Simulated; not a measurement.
# Al: a line through a two-coordinate scan

How does the energy of Al (P6_3/mmc, No. 194; 4 atoms in the cell) vary with lattice constant a (and b), at lattice constant c = 8.443 Å?

Computed with an electronic-structure code (DFT PBE+D3(BJ), scalar-relativistic, plane waves, PAW, unless a step's input says otherwise).

72 further runs of the same task are left out: 72 set aside as unsound or not needed.

### Step 1. The system as given

It takes space group P6_3/mmc (No. 194, hexagonal). Conventional cell: a = 2.815 Å, b = 2.815 Å, c = 9.242 Å, α = 90.00°, β = 90.00°, γ = 120.00°. Al (site symmetry -3m) is surrounded by 12 Al at 2.81 to 2.82 Å. Al (site symmetry -6m2) has 12 Al at 2.81 to 2.82 Å as nearest neighbours.

As a file:

```cif
data_structure
_symmetry_space_group_name_H-M 'P6_3/mmc'
_symmetry_Int_Tables_number 194
_cell_length_a 2.8148
_cell_length_b 2.8148
_cell_length_c 9.2418
_cell_angle_alpha 90.000
_cell_angle_beta 90.000
_cell_angle_gamma 120.000
_cell_volume 63.41
loop_
_atom_site_label
_atom_site_type_symbol
_atom_site_symmetry_multiplicity
_atom_site_Wyckoff_symbol
_atom_site_fract_x
_atom_site_fract_y
_atom_site_fract_z
_atom_site_occupancy
Al1 Al 2 a 0.00000 0.00000 0.00000 1
Al2 Al 2 c 0.33333 0.66667 0.25000 1
```

It goes back to an entry of the Materials Project, which need not be the stable form.

It is the result of an earlier relaxation at this level (volume 15.85 Å³/atom; gap on the mesh: none (metal)).

### Step 2. The scan

The energy is mapped over the lattice constants a and c of the conventional cell.

- lattice constant a (and b): 11 values from 2.730 to 2.899 Å
- lattice constant c: 11 values from 7.911 to 10.573 Å

Nothing else is relaxed (symmetry fixes all fractional coordinates). Energies count from the relaxed crystal. Points are written as (first, second).

### Step 3. Point (2.730 Å, 8.443 Å)

input.yaml reads:

```yaml
crystal:
  lattice:
    - [2.7303, 0.0, 0.0]
    - [-1.36515, 2.36450916, 0.0]
    - [0.0, 0.0, 8.4433]
  atoms:
    - { symbol: Al, position: [0.0, 0.0, 0.0] }
    - { symbol: Al, position: [0.3333333333, 0.6666666667, 0.25] }
    - { symbol: Al, position: [0.0, 0.0, 0.5] }
    - { symbol: Al, position: [0.6666666667, 0.3333333333, 0.75] }
basis:
  ecutwfc: 420
kpoints:
  mp_grid: { grid: [18, 18, 4] }
hamiltonian:
  xc: pbe
  dispersion: d3bj
scf:
  occupations: { method: gaussian, width: 0.15 }
output:
  forces: true
  stress: true
  eigenvalues: true
```

On the command line:

```bash
$ dft run input.yaml --threads 2 --pin off --max-ram 4096MiB --backend cpu --events-out ev --progress --plain --runs-dir out
```

What it wrote, shortened:

```text
Warning: RAYON_NUM_THREADS=2 ignored (pool sized by the plan → 2); use --threads N
[...]
Pseudopotentials: kind: paw
Pseudopotential: Al, paw, valence charge 3, recommended cutoff 420 eV (normal), Al.paw
Functional definition: PBE
[...]
Crystal: 4 atoms, lattice volume = 54.508 Å³
Basis set: ecut = 420 eV, 1067 PW (Γ), exchange–correlation on 40×40×120 points (8 copies of the dense FFT grid, shifted against one another)
Bands: 10, of which v1, the nominal top of the filled ones, is band 6 counted from 1 (5 counted from 0)
Symmetry: 24 space group operations
Space group: P63/mmc (ITA 194), of the structure as read, at distance tolerance 3.8e-5 Å
k-points: 111 of 1296
[...]
SCF iter   1: F=—  HF=-2150.847017 eV  |F-HF|=—  |Δ(HF+E_count)|=         —  Δρ=2.18e-3  dr2=2.80e-3  ethr=1.77e-3  ⟨swp⟩=7.1  Hψ=21200  notcnv=0  defer=8
[...]
SCF iter   6: F=-2150.846173 eV  HF=-2150.846173 eV  |F-HF|=2.27e-11  |Δ(HF+E_count)|=   1.21e-8  Δρ=3.98e-7  dr2=8.10e-11  ethr=3.39e-10  ⟨swp⟩=5.5  Hψ=7882  notcnv=0
[...]
SCF converged after 6 iterations
Free energy (F): -2150.846173 eV
[...]
E sigma→0 (E₀):  -2150.839331 eV
Entropy (-TS):   -0.013682 eV (-3.421 meV/atom)
Fermi energy:    10.067872 eV
[...]
--- Forces (eV/Å), atoms counted from 1 ---
  atom   1  Al    -0.00000000    -0.00000000     0.00000000
  atom   2  Al    -0.00000000     0.00000000     0.00000000
  atom   3  Al     0.00000000    -0.00000000     0.00000000
  atom   4  Al     0.00000000    -0.00000000     0.00000000
[...]
--- Stress (GPa, compression-positive) ---
       15.813224       0.000000       0.000000
        0.000000      15.813224       0.000000
        0.000000       0.000000      23.952557
  P = ⅓ Tr σ = 18.5263 GPa (185.263 kbar)
--- Band table (eV; the first three rows and the last of 111) ---
  k-point 0: bands = ["-2.4276", "-0.3775", "-0.3722", "5.0996", "6.1544", "15.0537", "15.0876", "21.3216", "21.3216", "21.3384", "21.3384", "22.2994", "22.2994", "22.3931"]
[...]
```

Run time: 1.4 s. Hardware: 2 threads of Intel Xeon 6975P-C (Granite Rapids), shared host; peak memory 0.42 GiB.

That is 124 meV/atom from the zero.

### Step 4. Point (2.764 Å, 8.443 Å)

Edit input.yaml of step 3 so:

```diff
@@ -2,4 +2,4 @@
   lattice:
-    - [2.7303, 0.0, 0.0]
-    - [-1.36515, 2.36450916, 0.0]
+    - [2.7641, 0.0, 0.0]
+    - [-1.38205, 2.3937808186, 0.0]
     - [0.0, 0.0, 8.4433]
```

On the command line:

```bash
$ dft run input.yaml --threads 2 --pin off --max-ram 4096MiB --backend cpu --events-out ev --progress --plain --runs-dir out
```

What it wrote, shortened:

```text
Warning: RAYON_NUM_THREADS=2 ignored (pool sized by the plan → 2); use --threads N
[...]
Pseudopotentials: kind: paw
Pseudopotential: Al, paw, valence charge 3, recommended cutoff 420 eV (normal), Al.paw
Functional definition: PBE
[...]
Crystal: 4 atoms, lattice volume = 55.866 Å³
Basis set: ecut = 420 eV, 1109 PW (Γ), exchange–correlation on 40×40×120 points (8 copies of the dense FFT grid, shifted against one another)
Bands: 10, of which v1, the nominal top of the filled ones, is band 6 counted from 1 (5 counted from 0)
Symmetry: 24 space group operations
Space group: P63/mmc (ITA 194), of the structure as read, at distance tolerance 3.8e-5 Å
k-points: 111 of 1296
[...]
SCF iter   1: F=—  HF=-2150.963969 eV  |F-HF|=—  |Δ(HF+E_count)|=         —  Δρ=2.02e-3  dr2=2.50e-3  ethr=1.77e-3  ⟨swp⟩=7.0  Hψ=21035  notcnv=0  defer=8
[...]
SCF iter   6: F=-2150.963262 eV  HF=-2150.963262 eV  |F-HF|=1.73e-11  |Δ(HF+E_count)|=   1.15e-8  Δρ=4.10e-7  dr2=8.35e-11  ethr=3.14e-10  ⟨swp⟩=2.0  Hψ=4317  notcnv=0
[...]
SCF converged after 6 iterations
Free energy (F): -2150.963262 eV
[...]
E sigma→0 (E₀):  -2150.956382 eV
Entropy (-TS):   -0.013761 eV (-3.440 meV/atom)
Fermi energy:    9.771930 eV
[...]
--- Forces (eV/Å), atoms counted from 1 ---
  atom   1  Al    -0.00000000     0.00000000    -0.00000000
  atom   2  Al    -0.00000000     0.00000000     0.00000000
  atom   3  Al     0.00000000     0.00000000     0.00000000
  atom   4  Al     0.00000000    -0.00000000     0.00000000
[...]
--- Stress (GPa, compression-positive) ---
       11.845789       0.000000       0.000000
        0.000000      11.845789       0.000000
        0.000000       0.000000      21.253143
  P = ⅓ Tr σ = 14.9816 GPa (149.816 kbar)
--- Band table (eV; the first three rows and the last of 111) ---
  k-point 0: bands = ["-2.5364", "-0.4849", "-0.4811", "4.9903", "6.0593", "14.9567", "14.9947", "20.6383", "20.6383", "20.7174", "20.7174", "21.6908", "21.6908", "21.8331"]
[...]
```

It took 1.6 s on 2 threads of Intel Xeon 6975P-C (Granite Rapids), shared host; peak memory 0.42 GiB.

That is 95 meV/atom from the zero.

### Step 5. Grid point (2.781 Å, 8.443 Å)

Edit input.yaml of step 4 so:

```diff
@@ -2,4 +2,4 @@
   lattice:
-    - [2.7641, 0.0, 0.0]
-    - [-1.38205, 2.3937808186, 0.0]
+    - [2.781, 0.0, 0.0]
+    - [-1.3905, 2.4084166479, 0.0]
     - [0.0, 0.0, 8.4433]
```

On the command line:

```bash
$ dft run input.yaml --threads 2 --pin off --max-ram 4096MiB --backend cpu --events-out ev --progress --plain --runs-dir out
```

What it wrote, shortened:

```text
[...]
SCF converged after 6 iterations
Free energy (F): -2151.009838 eV
[...]
E sigma→0 (E₀):  -2151.002785 eV
Entropy (-TS):   -0.014107 eV (-3.527 meV/atom)
Fermi energy:    9.620831 eV
[...]
--- Forces (eV/Å), atoms counted from 1 ---
  atom   1  Al    -0.00000000     0.00000000     0.00000000
  atom   2  Al     0.00000000     0.00000000     0.00000000
  atom   3  Al     0.00000000     0.00000000     0.00000000
  atom   4  Al     0.00000000    -0.00000000     0.00000000
[...]
--- Stress (GPa, compression-positive) ---
        9.944791       0.000000       0.000000
        0.000000       9.944791       0.000000
        0.000000       0.000000      20.224258
  P = ⅓ Tr σ = 13.3713 GPa (133.713 kbar)
--- Band table (eV; the first three rows and the last of 111) ---
  k-point 0: bands = ["-2.5892", "-0.5369", "-0.5341", "4.9372", "6.0134", "14.9094", "14.9496", "20.3030", "20.3030", "20.4113", "20.4113", "21.3967", "21.3967", "21.5600"]
[...]
```

Wall time 1.5 s (2 threads of Intel Xeon 6975P-C (Granite Rapids), shared host); peak memory 0.42 GiB.

That is 83 meV/atom from the zero.

### Step 6. Grid point (2.798 Å, 8.443 Å)

Edit input.yaml of step 5 so:

```diff
@@ -2,4 +2,4 @@
   lattice:
-    - [2.781, 0.0, 0.0]
-    - [-1.3905, 2.4084166479, 0.0]
+    - [2.7979, 0.0, 0.0]
+    - [-1.39895, 2.4230524772, 0.0]
     - [0.0, 0.0, 8.4433]
```

On the command line:

```bash
$ dft run input.yaml --threads 2 --pin off --max-ram 4096MiB --backend cpu --events-out ev --progress --plain --runs-dir out
```

What it wrote, shortened:

```text
[...]
SCF converged after 6 iterations
Free energy (F): -2151.048743 eV
[...]
E sigma→0 (E₀):  -2151.041451 eV
Entropy (-TS):   -0.014584 eV (-3.646 meV/atom)
Fermi energy:    9.471001 eV
[...]
--- Forces (eV/Å), atoms counted from 1 ---
  atom   1  Al     0.00000000    -0.00000000     0.00000000
  atom   2  Al    -0.00000000     0.00000000     0.00000000
  atom   3  Al     0.00000000     0.00000000    -0.00000000
  atom   4  Al     0.00000000    -0.00000000     0.00000000
[...]
--- Stress (GPa, compression-positive) ---
        8.165642       0.000000       0.000000
        0.000000       8.165642       0.000000
        0.000000       0.000000      19.242553
  P = ⅓ Tr σ = 11.8579 GPa (118.579 kbar)
--- Band table (eV; the first three rows and the last of 111) ---
  k-point 0: bands = ["-2.6410", "-0.5879", "-0.5859", "4.8851", "5.9685", "14.8628", "14.9054", "19.9717", "19.9717", "20.1081", "20.1081", "21.1089", "21.1090", "21.2917"]
[...]
```

Wall time 1.5 s (2 threads of Intel Xeon 6975P-C (Granite Rapids), shared host); peak memory 0.41 GiB.

On the map this point reads 73 meV/atom.

### Step 7. The run at (2.815 Å, 8.443 Å)

Edit input.yaml of step 6 so:

```diff
@@ -2,4 +2,4 @@
   lattice:
-    - [2.7979, 0.0, 0.0]
-    - [-1.39895, 2.4230524772, 0.0]
+    - [2.814778236, 0.0, 0.0]
+    - [-1.407389118, 2.4376694584, 0.0]
     - [0.0, 0.0, 8.4433]
@@ -23 +23,5 @@
   eigenvalues: true
+  write_density: true
+  write_potential: true
+  elf: true
+  volumetric_format: npy
```

On the command line:

```bash
$ dft run input.yaml --threads 2 --pin off --max-ram 4096MiB --backend cpu --events-out ev --progress --plain --runs-dir out
```

What it wrote, shortened:

```text
Warning: RAYON_NUM_THREADS=2 ignored (pool sized by the plan → 2); use --threads N
[...]
Pseudopotentials: kind: paw
Pseudopotential: Al, paw, valence charge 3, recommended cutoff 420 eV (normal), Al.paw
Functional definition: PBE
[...]
Crystal: 4 atoms, lattice volume = 57.934 Å³
Basis set: ecut = 420 eV, 1133 PW (Γ), exchange–correlation on 40×40×120 points (8 copies of the dense FFT grid, shifted against one another)
Bands: 10, of which v1, the nominal top of the filled ones, is band 6 counted from 1 (5 counted from 0)
Symmetry: 24 space group operations
Space group: P63/mmc (ITA 194), of the structure as read, at distance tolerance 3.9e-5 Å
k-points: 111 of 1296
[...]
SCF iter   1: F=—  HF=-2151.081025 eV  |F-HF|=—  |Δ(HF+E_count)|=         —  Δρ=1.83e-3  dr2=2.15e-3  ethr=1.77e-3  ⟨swp⟩=6.8  Hψ=20787  notcnv=0  defer=6
[...]
SCF iter   6: F=-2151.080449 eV  HF=-2151.080449 eV  |F-HF|=1.87e-10  |Δ(HF+E_count)|=   1.34e-8  Δρ=7.31e-7  dr2=1.12e-10  ethr=6.33e-11  ⟨swp⟩=7.5  Hψ=9433  notcnv=0
[...]
SCF converged after 6 iterations
Free energy (F): -2151.080449 eV
[...]
E sigma→0 (E₀):  -2151.072902 eV
Entropy (-TS):   -0.015094 eV (-3.774 meV/atom)
Fermi energy:    9.324132 eV
[...]
--- Forces (eV/Å), atoms counted from 1 ---
  atom   1  Al     0.00000000     0.00000000     0.00000000
  atom   2  Al    -0.00000000     0.00000000     0.00000000
  atom   3  Al     0.00000000     0.00000000    -0.00000000
  atom   4  Al     0.00000000    -0.00000000     0.00000000
[...]
--- Stress (GPa, compression-positive) ---
        6.532392       0.000000       0.000000
        0.000000       6.532392       0.000000
        0.000000       0.000000      18.247476
  P = ⅓ Tr σ = 10.4374 GPa (104.374 kbar)
--- Band table (eV; the first three rows and the last of 111) ---
  k-point 0: bands = ["-2.6917", "-0.6380", "-0.6365", "4.8341", "5.9245", "14.8169", "14.8620", "19.6452", "19.6452", "19.8085", "19.8085", "20.8278", "20.8278", "21.0283"]
[...]
```

Run time: 2.5 s. Hardware: 2 threads of Intel Xeon 6975P-C (Granite Rapids), shared host; peak memory 0.41 GiB.

Density in a lattice plane of the grid's cell (edges 2.81 and 8.44 Å, at 0.000 of the third edge), which holds Al.

Ten even steps from '0' (0.07 e/Å³) to '9' (0.24 e/Å³):
```
13898983
99988899
99988899
89988899
88987898
89998999
99988899
99988899
13898983
00698960
13898983
99988899
99988899
89998999
88987898
89988899
99988899
99988899
13898983
00698960
```
Columns run along the first of these edges and rows up along the second, over one cell in 8 and 20 even steps from the bottom left corner. Atoms in the plane (fractional): Al at (0.00, 0.00), Al at (0.00, 0.50).

ELF in the same plane.

Values, 12 rows by 6 columns:
```
0.30 0.47 0.58 0.54 0.58 0.47
0.60 0.60 0.58 0.53 0.58 0.60
0.54 0.58 0.53 0.39 0.54 0.58
0.60 0.60 0.58 0.53 0.58 0.60
0.30 0.48 0.58 0.54 0.58 0.48
0.22 0.05 0.53 0.57 0.53 0.05
0.30 0.48 0.58 0.54 0.58 0.48
0.60 0.60 0.58 0.53 0.58 0.60
0.54 0.58 0.54 0.39 0.53 0.58
0.60 0.60 0.58 0.53 0.58 0.60
0.30 0.47 0.58 0.54 0.58 0.47
0.23 0.05 0.53 0.57 0.53 0.05
```
Columns run along the first of these edges and rows up along the second, over one cell in 6 and 12 even steps from the bottom left corner. Atoms in the plane (fractional): Al at (0.00, 0.00), Al at (0.00, 0.50).

Both are smooth fields of the valence electrons: close to the nuclei they are not physical.

The highest ELF values outside the cores: 0.70 beside Al, off the lines to its neighbours, 1.1 Å from Al.

Energy on the map's scale: 65 meV/atom.

(Part 1 of 2 ends here.)
